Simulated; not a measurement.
# AlFGaH₃OSi: one molecule under many settings, part 2 of 2

Gaussian basis; the settings change from run to run. The steps go on from the part before.

### Step 7. RPBE/cc-pVTZ

Input file in.yaml:

```yaml
crystal:
  periodic: [false, false, false]
  atoms:
    - {symbol: F, position_ang: [0.007156, 2.159854, 2.013147]}
    - {symbol: Si, position_ang: [0.670831, 1.739399, 0.608661]}
    - {symbol: Al, position_ang: [-0.236097, -0.461852, -0.071448]}
    - {symbol: O, position_ang: [0.009612, -1.489322, -1.412421]}
    - {symbol: Ga, position_ang: [-1.246394, -2.541897, -0.482488]}
    - {symbol: H, position_ang: [0.351242, 2.807377, -0.377710]}
    - {symbol: H, position_ang: [2.146415, 1.703897, 0.800811]}
    - {symbol: H, position_ang: [-1.702756, -3.917447, -1.078552]}
basis:
  gaussian: {orbitals: cc-pVTZ}
hamiltonian: {xc: {name: RPBE}}
output: {forces: true}
```

Started as:

```bash
dft run in.yaml --threads 4 --pin off --events-out ev --progress --plain --max-ram 10444MiB
```

Standard output:

```text
Functional definition: RPBE
  name "RPBE"
  cite "Hammer, Hansen & Nørskov, Phys. Rev. B 59, 7413 (1999) doi:10.1103/PhysRevB.59.7413"
  cite "Perdew, Burke & Ernzerhof, Phys. Rev. Lett. 77, 3865 (1996) doi:10.1103/PhysRevLett.77.3865"
  parameter kappa = 0.804
  parameter beta = 0.06672455060314922
  exchange = rpbe_x(kappa = kappa, mu = beta*pi^2/3)
  correlation = pbe_c(beta = beta)
1404 factors; their error is unknown
mean field evaluation 1: about -71653.2808 eV, gradient 8.8e1 eV
mean field evaluation 2: about -71428.6470 eV, gradient 2.0e2 eV
mean field evaluation 4: about -71665.2039 eV, gradient 2.6e1 eV
mean field evaluation 8: about -71666.6905 eV, gradient 7.5e-1 eV
mean field evaluation 16: about -71666.6409 eV, gradient 2.0e-3 eV
mean field -71666.64094678 eV, -2633.7004774004 hartree, gradient 3.0e-5 eV, S^2 0.000000; 0 other end points of the search recorded, 0 dependent functions left out
the calculation of the forces begins
reference -71666.64099719 eV, -2633.7004792529 hartree; 39, 39 occupied and 174, 174 virtual orbitals, 1404 factors
Total energy: -71666.64099719 eV, -2633.7004792529 hartree
Atom 0 at     0.007156     2.159854     2.013147 Å, force    -0.472873     0.298279     0.999812 eV/Å
Atom 1 at     0.670831     1.739399     0.608661 Å, force     0.315941    -0.271760    -0.736511 eV/Å
Atom 2 at    -0.236097    -0.461852    -0.071448 Å, force    -0.106784     0.652980     0.776348 eV/Å
Atom 3 at     0.009612    -1.489322    -1.412421 Å, force     0.542583    -0.298062    -1.109056 eV/Å
Atom 4 at    -1.246394    -2.541897    -0.482488 Å, force    -0.468571    -0.375693     0.362840 eV/Å
Atom 5 at     0.351242     2.807377    -0.377710 Å, force    -0.044253     0.201895    -0.202082 eV/Å
Atom 6 at     2.146415     1.703897     0.800811 Å, force     0.289164    -0.002671     0.016643 eV/Å
Atom 7 at    -1.702756    -3.917447    -1.078552 Å, force    -0.055207    -0.204968    -0.107995 eV/Å
Dipole moment:    -0.032578     0.044070     0.092184 e Å
```

It took 1.7 s on 4 threads of Intel Xeon Platinum 8488C, shared host; peak memory 0.29 GiB.

Largest force 1.270 eV/Å, dipole 0.52 D.

### Step 8. wPBEh/6-31G

Options: the search for lower states set to off.

in.yaml, as its differences from that of step 7:

```diff
@@ -12,4 +12,4 @@
 basis:
-  gaussian: {orbitals: cc-pVTZ}
-hamiltonian: {xc: {name: RPBE}}
-output: {forces: true}
+  gaussian: {orbitals: 6-31G}
+hamiltonian: {xc: {name: wPBEh}}
+scf: {lower_state_search: off}
```

Same command.

Standard output:

```text
Functional definition: wPBEh
  name "wPBEh"
  cite "Heyd, Scuseria & Ernzerhof, J. Chem. Phys. 118, 8207 (2003) doi:10.1063/1.1564060"
  cite "Krukau, Vydrov, Izmaylov & Scuseria, J. Chem. Phys. 125, 224106 (2006) doi:10.1063/1.2404663"
  cite "Heyd & Scuseria, J. Chem. Phys. 120, 7274 (2004) doi:10.1063/1.1668634"
  cite "Ernzerhof & Perdew, J. Chem. Phys. 109, 3313 (1998) doi:10.1063/1.476928"
  cite "Perdew, Burke & Ernzerhof, Phys. Rev. Lett. 77, 3865 (1996) doi:10.1103/PhysRevLett.77.3865"
  parent pbe
  parameter a = 0.25
  parameter omega = 0.11/bohr
  exchange = wpbe_x - a*pbe_x_sr(omega) + a*exact_x_sr(omega)
  correlation = pbe_c
these checks for a lower state are left out or cut short: stability, starts, cluster_reference, orbital_swaps, neighbouring_geometries, increment
778 factors; integrals over basis functions are off by at most 5.4e-4 eV
115 factors; integrals over basis functions are off by at most 4.0e-7 eV
mean field evaluation 1: about -71626.9173 eV, gradient 7.2e1 eV
mean field evaluation 2: about -71481.3425 eV, gradient 1.9e2 eV
mean field evaluation 4: about -71636.4028 eV, gradient 2.2e1 eV
mean field evaluation 8: about -71637.0965 eV, gradient 6.2e-1 eV
mean field evaluation 16: about -71637.1426 eV, gradient 4.6e-4 eV
mean field -71637.14261480 eV, -2632.6164336945 hartree, gradient 1.3e-6 eV, S^2 0.000000; 0 other end points of the search recorded, 0 dependent functions left out
reference -71637.14267250 eV, -2632.6164358152 hartree; 39, 39 occupied and 40, 40 virtual orbitals, 778 factors
Total energy: -71637.14267250 eV, -2632.6164358152 hartree
Checks for a lower state left out: stability, starts, cluster_reference, orbital_swaps, neighbouring_geometries, increment
```

It took 0.8 s on 4 threads of Intel Xeon Platinum 8488C, shared host.

### Step 9. B3LYP/cc-pVTZ-DK

Set apart from the defaults: unrestricted orbitals, D3(BJ) with three-body dispersion, the search for lower states set to off.

in.yaml, as its differences from that of step 8:

```diff
@@ -12,4 +12,6 @@
 basis:
-  gaussian: {orbitals: 6-31G}
-hamiltonian: {xc: {name: wPBEh}}
+  gaussian: {orbitals: cc-pVTZ-DK}
+magnetization: {spin_polarized: true, initial_magnetization: 0}
+hamiltonian: {xc: {name: B3LYP}, dispersion: d3bjatm}
 scf: {lower_state_search: off}
+output: {forces: true}
```

The command is unchanged.

Standard output:

```text
Functional definition: B3LYP
  name "B3LYP"
  cite "Stephens, Devlin, Chabalowski & Frisch, J. Phys. Chem. 98, 11623 (1994) doi:10.1021/j100096a001"
  cite "Becke, Phys. Rev. A 38, 3098 (1988) doi:10.1103/PhysRevA.38.3098"
  cite "Lee, Yang & Parr, Phys. Rev. B 37, 785 (1988) doi:10.1103/PhysRevB.37.785"
  cite "Vosko, Wilk & Nusair, Can. J. Phys. 58, 1200 (1980) doi:10.1139/p80-159"
  parameter a0 = 0.2
  parameter ax = 0.72
  parameter ac = 0.81
  exchange = (1 - a0 - ax)*slater_x + ax*b88_x + a0*exact_x
  correlation = (1 - ac)*vwn_rpa_c + ac*lyp_c
these checks for a lower state are left out or cut short: stability, starts, cluster_reference, orbital_swaps, neighbouring_geometries, increment
1471 factors; their error is unknown
mean field evaluation 1: about -72210.3979 eV, gradient 5.9e1 eV
mean field evaluation 2: about -72053.5196 eV, gradient 1.4e2 eV
mean field evaluation 4: about -72221.4849 eV, gradient 1.7e1 eV
mean field evaluation 8: about -72222.2427 eV, gradient 1.9e-1 eV
mean field evaluation 16: about -72222.4734 eV, gradient 4.4e-4 eV
mean field -72222.47342336 eV, -2654.1269441577 hartree, gradient 1.8e-6 eV, S^2 0.000000; 0 other end points of the search recorded, 0 dependent functions left out
the calculation of the forces begins
reference -72222.47372060 eV, -2654.1269550812 hartree; 39, 39 occupied and 174, 174 virtual orbitals, 1471 factors
Total energy: -72222.76757492 eV, -2654.1377540283 hartree
Relativity: scalar
Atom 0 at     0.007156     2.159854     2.013147 Å, force    -0.202219     0.124348     0.424768 eV/Å
Atom 1 at     0.670831     1.739399     0.608661 Å, force     0.234406    -0.076108    -0.429218 eV/Å
Atom 2 at    -0.236097    -0.461852    -0.071448 Å, force     0.002046     0.203673     0.187503 eV/Å
Atom 3 at     0.009612    -1.489322    -1.412421 Å, force     0.198328    -0.039540    -0.340110 eV/Å
Atom 4 at    -1.246394    -2.541897    -0.482488 Å, force    -0.250046    -0.257558     0.139818 eV/Å
Atom 5 at     0.351242     2.807377    -0.377710 Å, force     0.008493    -0.033630     0.025050 eV/Å
Atom 6 at     2.146415     1.703897     0.800811 Å, force    -0.041355    -0.002596    -0.007813 eV/Å
Atom 7 at    -1.702756    -3.917447    -1.078552 Å, force     0.050347     0.081411     0.000002 eV/Å
Dipole moment:    -0.046470     0.066081     0.134214 e Å
Checks for a lower state left out: stability, starts, cluster_reference, orbital_swaps, neighbouring_geometries, increment
```

It took 4.3 s on 4 threads of Intel Xeon Platinum 8488C, shared host; peak memory 0.79 GiB.

Largest force 0.495 eV/Å, dipole 0.75 D, ⟨S²⟩ 0.000.

### Step 10. HF/def2-SVPD

Set apart from the defaults: a grid of angular degree 11, the search for lower states set to full.

in.yaml, as its differences from that of step 9:

```diff
@@ -12,6 +12,5 @@
 basis:
-  gaussian: {orbitals: cc-pVTZ-DK}
-magnetization: {spin_polarized: true, initial_magnetization: 0}
-hamiltonian: {xc: {name: B3LYP}, dispersion: d3bjatm}
-scf: {lower_state_search: off}
+  gaussian: {orbitals: def2-SVPD, final_grid: {core_spheres: 5, valence_spheres: 4, degree: 11}}
+hamiltonian: {xc: {name: HF}}
+scf: {lower_state_search: full}
 output: {forces: true}
```

Launched as before.

Standard output:

```text
Functional definition: HF
  name "HF"
  cite "Fock, Z. Phys. 61, 126 (1930) doi:10.1007/BF01340294"
  parent pbe
  exchange = exact_x
  correlation = 0
1483 factors; integrals over basis functions are off by at most 1.1e-3 eV
mean field evaluation 1: about -71549.7092 eV, gradient 5.7e1 eV
mean field evaluation 2: about -71549.7978 eV, gradient 5.7e1 eV
mean field evaluation 4: about -71556.9547 eV, gradient 5.8e0 eV
mean field evaluation 8: about -71557.1088 eV, gradient 6.2e-1 eV
mean field -71557.11126696 eV, -2629.6753359087 hartree, gradient 2.1e-5 eV, S^2 0.000000; 0 other end points of the search recorded, 0 dependent functions left out
the calculation of the forces begins
reference -71557.11126696 eV, -2629.6753359087 hartree; 39, 39 occupied and 117, 117 virtual orbitals, 1483 factors
Total energy: -71557.11126696 eV, -2629.6753359087 hartree
Atom 0 at     0.007156     2.159854     2.013147 Å, force    -0.307090     0.226243     0.679957 eV/Å
Atom 1 at     0.670831     1.739399     0.608661 Å, force     0.472043    -0.041072    -0.758375 eV/Å
Atom 2 at    -0.236097    -0.461852    -0.071448 Å, force     0.169381     0.145183    -0.123421 eV/Å
Atom 3 at     0.009612    -1.489322    -1.412421 Å, force    -0.250818    -0.027037     0.357993 eV/Å
Atom 4 at    -1.246394    -2.541897    -0.482488 Å, force     0.096062    -0.224803    -0.358150 eV/Å
Atom 5 at     0.351242     2.807377    -0.377710 Å, force     0.015510    -0.089823     0.113786 eV/Å
Atom 6 at     2.146415     1.703897     0.800811 Å, force    -0.144614     0.009064     0.008525 eV/Å
Atom 7 at    -1.702756    -3.917447    -1.078552 Å, force    -0.050474     0.002245     0.079684 eV/Å
Dipole moment:    -0.095450     0.003501     0.150536 e Å
```

Run time: 1.7 s. Hardware: 4 threads of Intel Xeon Platinum 8488C, shared host; peak memory 0.44 GiB.

Largest force 0.894 eV/Å, dipole 0.86 D.

### Step 11. All runs side by side

```csv
level,charge,multiplicity,geometry,functions,energy (eV),time
revPBE0/aug-pcseg-2,0,1,relaxed,320,-71662.377,14 s
PBE0/def2-TZVP,0,1,relaxed,202,-71652.077,3.7 s
RPA/def2-TZVPP,0,1,scaled,236,-71600.069,5 s
B2GP-PLYP/6-31G,0,1,shaken,79,-71624.130,2.5 s
revPBE0/6-31G*,1,2,shaken,109,-71641.340,2 s
RPBE/cc-pVTZ,0,1,relaxed,213,-71666.641,1.7 s
wPBEh/6-31G,0,1,relaxed,79,-71637.143,0.8 s
B3LYP/cc-pVTZ-DK,0,1,relaxed,213,-72222.768,4.3 s
HF/def2-SVPD,0,1,relaxed,156,-71557.111,1.7 s
```

### Step 12. What came out

The summary covers parts 1 to 2.

| quantity | value |
| --- | --- |
| runs | 9 |
| quickest | wPBEh/6-31G, 0.8 s |
| slowest | revPBE0/aug-pcseg-2, 14 s |
| spread of total energies, same state and geometry | 665.7 eV |
| dipole, same state and geometry | 0.52 to 0.86 D |

What this shows: revPBE0/aug-pcseg-2 took 17 times as long as wPBEh/6-31G. The jobs differ in tasks and options as well as level. The totals spread over 666 eV; they can't be compared across methods or bases. Some of these runs are scalar-relativistic and others not, which shifts the totals of all-electron atoms past neon by several eV an atom and more; core potentials, where a basis has them, take the core out of the total altogether. At the PBE0-D4/def2-TZVP geometry and in the same state, the sound runs without point charges leave forces up to 1.27 eV/Å (RPBE/cc-pVTZ), against 2.8 eV/Å where the atoms were moved. At that geometry and state the dipole changes by 66 % between the lowest and highest value.
